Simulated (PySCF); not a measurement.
# SeN (quartet): changing the method

Starting from one script, swap the method and compare what comes out for SeN (quartet).

Method: method and basis as typed in the scripts; program: PySCF 2.14.0.

5 further runs of the same task are left out: 5 that didn't finish.

## (1) The system as given

SeN (quartet): 2 atoms, charge 0, spin multiplicity 4.

Bond lengths: Se1–N2 2.035 Å.

## (2) The run that the others are compared with

The input, input.py:

```python
from pyscf import gto, scf, mp

mol = gto.M(
    atom='Se 0 0 0; N 0 0 2.035',
    basis='crenbl',
    ecp={'Se': 'crenbl', 'N': 'crenbl'},
    charge=0,
    spin=3,
    verbose=4,
)
mf = scf.UHF(mol)
mf.kernel()
mp.MP2(mf).kernel()
mf.dip_moment()
print('orbital energies (hartree):', [e[max(0, n-3):n+3].round(4) for e, n in zip(mf.mo_energy, mol.nelec)])
```

The run is started by

```sh
> OMP_NUM_THREADS=1 python input.py
```

The log of this run is left out.

It gives: E(SCF) = -140.975329 Eh, 15 cycles, E(MP2) − E(SCF) = -0.35235 Eh, ⟨S²⟩ = 4.005, μ = 0.90 D (of the SCF density).

The bond length is a typed value, not an optimised one. The quartet is typed in the script; nothing here shows that it is the ground state.

## (3) M062x (UKS)

Edit 1 changes functional: none (Hartree–Fock) → m062x; SCF type: UHF → UKS; step after the SCF: mp2 → analyze.

input.py: that of step 2 with these lines changed.

```diff
@@ -1,2 +1,2 @@
-from pyscf import gto, scf, mp
+from pyscf import gto, dft
 
@@ -10,5 +10,5 @@
 )
-mf = scf.UHF(mol)
+mf = dft.UKS(mol, xc='m062x')
 mf.kernel()
-mp.MP2(mf).kernel()
+mf.mulliken_pop()
 mf.dip_moment()
```

The run is started by

```sh
> OMP_NUM_THREADS=1 python input.py
```

The program printed:

```text
PySCF version 2.14.0

[INPUT] verbose = 4
[INPUT] num. atoms = 2
[INPUT] num. electrons = 21
[INPUT] charge = 0
[INPUT] spin (= nelec alpha-beta = 2S) = 3
[INPUT] symmetry False subgroup None
[INPUT] Mole.unit = angstrom
[INPUT] Symbol           X                Y                Z      unit          X                Y                Z       unit  Magmom
[INPUT]  1 Se     0.000000000000   0.000000000000   0.000000000000 AA    0.000000000000   0.000000000000   0.000000000000 Bohr   0.0
[INPUT]  2 N      0.000000000000   0.000000000000   2.035000000000 AA    0.000000000000   0.000000000000   3.845592663490 Bohr   0.0

nuclear repulsion = 20.8030353187224
number of shells = 18
number of NR pGTOs = 48
number of NR cGTOs = 48
basis = crenbl
ecp = {'Se': 'crenbl', 'N': 'crenbl'}

******** <class 'pyscf.dft.uks.UKS'> ********
method = UKS
initial guess = minao
damping factor = 0
level_shift factor = 0
DIIS = <class 'pyscf.scf.diis.CDIIS'>
diis_start_cycle = 1
diis_space = 8
diis_damp = 0
SCF conv_tol = 1e-09
SCF conv_tol_grad = None
SCF max_cycles = 50
direct_scf = True
direct_scf_tol = 1e-13
number electrons alpha = 12  beta = 9
XC library pyscf.dft.libxc version 7.0.0
    S. Lehtola, C. Steigemann, M. J.T. Oliveira, and M. A.L. Marques.,  SoftwareX 7, 1–5 (2018)
XC functionals = m062x
    Y. Zhao and D. G. Truhlar.,  Theor. Chem. Acc. 120, 215 (2008)
    Y. Zhao and D. G. Truhlar.,  Theor. Chem. Acc. 120, 215 (2008)
radial grids:
    Treutler-Ahlrichs [JCP 102, 346 (1995); DOI:10.1063/1.469408] (M4) radial grids

becke partition: Becke, JCP 88, 2547 (1988); DOI:10.1063/1.454033
pruning grids: <function nwchem_prune>
grids dens level: 3
symmetrized grids: False
atomic radii adjust function: <function treutler_atomic_radii_adjust>
small_rho_cutoff = 0
Set gradient conv threshold to 3.16228e-05
tot grids = 34328
init E= -136.888679387782
[... the frontier-level lines of each cycle are left out ...]

cycle= 1 E= -143.602980546308  delta_E= -6.71  |g|= 0.309  |ddm|=  1.7
cycle= 2 E= -143.618514152395  delta_E= -0.0155  |g|= 0.184  |ddm|= 0.246
cycle= 3 E= -143.626607303198  delta_E= -0.00809  |g|= 0.0879  |ddm|= 0.182
cycle= 4 E= -143.631825757936  delta_E= -0.00522  |g|= 0.0264  |ddm|= 0.115
cycle= 5 E= -143.63332109472  delta_E= -0.0015  |g|= 0.0121  |ddm|= 0.0509
cycle= 6 E= -143.634026822127  delta_E= -0.000706  |g|= 0.00552  |ddm|= 0.0507
cycle= 7 E= -143.634179816944  delta_E= -0.000153  |g|= 0.00209  |ddm|= 0.0317
cycle= 8 E= -143.634195421704  delta_E= -1.56e-05  |g|= 0.00109  |ddm|= 0.00872
cycle= 9 E= -143.634201618238  delta_E= -6.2e-06  |g|= 0.000318  |ddm|= 0.00743
cycle= 10 E= -143.634202121294  delta_E= -5.03e-07  |g|= 4.49e-05  |ddm|= 0.00208
cycle= 11 E= -143.634202125041  delta_E= -3.75e-09  |g|= 1.13e-05  |ddm|= 0.000165
cycle= 12 E= -143.634202125651  delta_E= -6.1e-10  |g|= 7.47e-06  |ddm|= 4.03e-05
Extra cycle  E= -143.634202126127  delta_E= -4.76e-10  |g|= 7.52e-06  |ddm|= 3.04e-05
converged SCF energy = -143.634202126127  <S^2> = 3.8111002  2S+1 = 4.0304343
 ** Mulliken pop       alpha | beta **
pop of  0 Se 4s       -0.16186 | -0.15678
pop of  0 Se 5s        0.71369 | 0.69467
pop of  0 Se 6s        0.44332 | 0.42859
pop of  0 Se 4px      -0.01700 | -0.00759
pop of  0 Se 4py      -0.01709 | -0.00580
pop of  0 Se 4pz      -0.00666 | -0.01075
pop of  0 Se 5px       0.53492 | 0.24341
pop of  0 Se 5py       0.53740 | 0.18606
pop of  0 Se 5pz       0.22646 | 0.35229
pop of  0 Se 6px       0.48402 | 0.27310
pop of  0 Se 6py       0.48165 | 0.20878
pop of  0 Se 6pz       0.09628 | 0.22409
pop of  0 Se 3dxy      0.01735 | 0.01746
pop of  0 Se 3dyz      0.01739 | 0.01744
pop of  0 Se 3dz^2     0.01738 | 0.01740
pop of  0 Se 3dxz      0.01740 | 0.01744
pop of  0 Se 3dx2-y2    0.01735 | 0.01749
pop of  0 Se 4dxy      0.19292 | 0.19382
pop of  0 Se 4dyz      0.19319 | 0.19352
pop of  0 Se 4dz^2     0.19299 | 0.19308
pop of  0 Se 4dxz      0.19328 | 0.19354
pop of  0 Se 4dx2-y2    0.19292 | 0.19406
pop of  0 Se 5dxy      0.49760 | 0.50053
pop of  0 Se 5dyz      0.49911 | 0.50023
pop of  0 Se 5dz^2     0.49895 | 0.49928
pop of  0 Se 5dxz      0.49931 | 0.50020
pop of  0 Se 5dx2-y2    0.49759 | 0.50149
pop of  0 Se 6dxy      0.29213 | 0.28819
pop of  0 Se 6dyz      0.29027 | 0.28866
pop of  0 Se 6dz^2     0.28990 | 0.28924
pop of  0 Se 6dxz      0.28997 | 0.28868
pop of  0 Se 6dx2-y2    0.29214 | 0.28695
pop of  1 N 2s       -0.03152 | -0.02973
pop of  1 N 3s        0.50940 | 0.46710
pop of  1 N 4s        0.20458 | 0.19896
pop of  1 N 5s        0.32014 | 0.37041
pop of  1 N 2px       0.01869 | 0.00050
pop of  1 N 2py       0.01867 | 0.00038
pop of  1 N 2pz       0.01214 | 0.00566
pop of  1 N 3px       0.20258 | 0.00597
pop of  1 N 3py       0.20241 | 0.00456
pop of  1 N 3pz       0.12610 | 0.06566
pop of  1 N 4px       0.46062 | 0.01735
pop of  1 N 4py       0.46040 | 0.01326
pop of  1 N 4pz       0.31890 | 0.19463
pop of  1 N 5px       0.31621 | 0.03416
pop of  1 N 5py       0.31659 | 0.02616
pop of  1 N 5pz       0.22979 | 0.19616
In total            12.00000 | 9.00000
 ** Mulliken atomic charges   ( Nelec_alpha | Nelec_beta ) **
charge of  0Se =      0.25690  (     8.31430      7.42879 )
charge of  1N =     -0.25690  (     3.68570      1.57121 )
Dipole moment(X, Y, Z, Debye):  0.00000,  0.00000, -1.45645
orbital energies (hartree): [array([-0.4358, -0.3434, -0.3125, -0.0453,  0.3368,  0.4235]), array([-0.6625, -0.3595, -0.3218, -0.1594, -0.0377, -0.0292])]
```

It took 4.5 s on 1 thread of Arm Neoverse V1, shared host; peak memory 0.2 GiB.

Result: E(SCF) = -143.634202 Eh, 12 cycles, ⟨S²⟩ = 3.811, μ = 1.46 D.

## (4) B3lyp (UKS)

Edit 2 changes functional: none (Hartree–Fock) → b3lyp; SCF type: UHF → UKS; step after the SCF: mp2 → analyze.

input.py: that of step 2 with these lines changed.

```diff
@@ -1,2 +1,2 @@
-from pyscf import gto, scf, mp
+from pyscf import gto, dft
 
@@ -10,5 +10,5 @@
 )
-mf = scf.UHF(mol)
+mf = dft.UKS(mol, xc='b3lyp')
 mf.kernel()
-mp.MP2(mf).kernel()
+mf.mulliken_pop()
 mf.dip_moment()
```

The run is started by

```sh
> OMP_NUM_THREADS=1 python input.py
```

The program printed:

```text
[... 37 set-up lines left out, the same as in an earlier log ...]
XC functionals = b3lyp
    P. J. Stephens, F. J. Devlin, C. F. Chabalowski, and M. J. Frisch.,  J. Phys. Chem. 98, 11623 (1994)
[... 11 set-up lines left out, the same as in an earlier log ...]
init E= -137.238389112842
[... the frontier-level lines of each cycle are left out ...]

cycle= 1 E= -143.87909021603  delta_E= -6.64  |g|= 0.323  |ddm|=  1.6
cycle= 2 E= -143.857113325124  delta_E= 0.022  |g|= 0.334  |ddm|= 0.39
cycle= 3 E= -143.87911855972  delta_E= -0.022  |g|= 0.197  |ddm|= 0.446
cycle= 4 E= -143.905232696007  delta_E= -0.0261  |g|= 0.0166  |ddm|= 0.219
cycle= 5 E= -143.905700396982  delta_E= -0.000468  |g|= 0.00445  |ddm|= 0.0404
cycle= 6 E= -143.905777963524  delta_E= -7.76e-05  |g|= 0.00155  |ddm|= 0.0184
cycle= 7 E= -143.905788667249  delta_E= -1.07e-05  |g|= 0.000562  |ddm|= 0.00766
cycle= 8 E= -143.905790518586  delta_E= -1.85e-06  |g|= 0.00024  |ddm|= 0.00399
cycle= 9 E= -143.905790708374  delta_E= -1.9e-07  |g|= 5.3e-05  |ddm|= 0.00138
cycle= 10 E= -143.905790715897  delta_E= -7.52e-09  |g|= 1.04e-05  |ddm|= 0.000269
cycle= 11 E= -143.905790715995  delta_E= -9.8e-11  |g|= 2e-06  |ddm|= 2.05e-05
Extra cycle  E= -143.905790715993  delta_E= 2.22e-12  |g|= 2.93e-06  |ddm|= 6.13e-06
converged SCF energy = -143.905790715993  <S^2> = 3.7604554  2S+1 = 4.0052243
 ** Mulliken pop       alpha | beta **
pop of  0 Se 4s       -0.16554 | -0.16488
pop of  0 Se 5s        0.74015 | 0.74427
pop of  0 Se 6s        0.42057 | 0.39643
pop of  0 Se 4px      -0.01615 | -0.01234
pop of  0 Se 4py      -0.01698 | -0.00004
pop of  0 Se 4pz      -0.00830 | -0.00967
pop of  0 Se 5px       0.51670 | 0.40435
pop of  0 Se 5py       0.53931 | 0.00120
pop of  0 Se 5pz       0.28368 | 0.32726
pop of  0 Se 6px       0.50167 | 0.45028
pop of  0 Se 6py       0.48007 | 0.00133
pop of  0 Se 6pz       0.14468 | 0.18992
pop of  0 Se 3dxy      0.01712 | 0.01719
pop of  0 Se 3dyz      0.01709 | 0.01714
pop of  0 Se 3dz^2     0.01710 | 0.01712
pop of  0 Se 3dxz      0.01715 | 0.01716
pop of  0 Se 3dx2-y2    0.01712 | 0.01719
pop of  0 Se 4dxy      0.19576 | 0.19635
pop of  0 Se 4dyz      0.19545 | 0.19589
pop of  0 Se 4dz^2     0.19542 | 0.19564
pop of  0 Se 4dxz      0.19598 | 0.19611
pop of  0 Se 4dx2-y2    0.19576 | 0.19636
pop of  0 Se 5dxy      0.49291 | 0.49454
pop of  0 Se 5dyz      0.49250 | 0.49373
pop of  0 Se 5dz^2     0.49264 | 0.49322
pop of  0 Se 5dxz      0.49351 | 0.49385
pop of  0 Se 5dx2-y2    0.49292 | 0.49456
pop of  0 Se 6dxy      0.29421 | 0.29192
pop of  0 Se 6dyz      0.29493 | 0.29308
pop of  0 Se 6dz^2     0.29383 | 0.29299
pop of  0 Se 6dxz      0.29333 | 0.29276
pop of  0 Se 6dx2-y2    0.29421 | 0.29189
pop of  1 N 2s       -0.03257 | -0.02978
pop of  1 N 3s        0.53545 | 0.47322
pop of  1 N 4s        0.19037 | 0.18860
pop of  1 N 5s        0.31502 | 0.37205
pop of  1 N 2px       0.01801 | 0.00157
pop of  1 N 2py       0.01801 | 0.00000
pop of  1 N 2pz       0.00850 | 0.00710
pop of  1 N 3px       0.20061 | 0.01889
pop of  1 N 3py       0.20023 | 0.00006
pop of  1 N 3pz       0.09696 | 0.07985
pop of  1 N 4px       0.46258 | 0.05281
pop of  1 N 4py       0.46324 | 0.00014
pop of  1 N 4pz       0.27430 | 0.23076
pop of  1 N 5px       0.31661 | 0.08162
pop of  1 N 5py       0.31615 | 0.00041
pop of  1 N 5pz       0.19775 | 0.19590
In total            12.00000 | 9.00000
 ** Mulliken atomic charges   ( Nelec_alpha | Nelec_beta ) **
charge of  0Se =      0.25443  (     8.41879      7.32679 )
charge of  1N =     -0.25443  (     3.58121      1.67321 )
Dipole moment(X, Y, Z, Debye): -0.00000, -0.00000, -1.57288
orbital energies (hartree): [array([-0.3583, -0.2873, -0.2568, -0.0756,  0.2847,  0.3706]), array([-0.5999, -0.32  , -0.2734, -0.2119, -0.096 , -0.0819])]
```

Wall time 2.5 s (1 thread of Arm Neoverse V1, shared host).

This run: E(SCF) = -143.905791 Eh, 11 cycles, ⟨S²⟩ = 3.760, μ = 1.57 D.

[end of part 1 of 2]
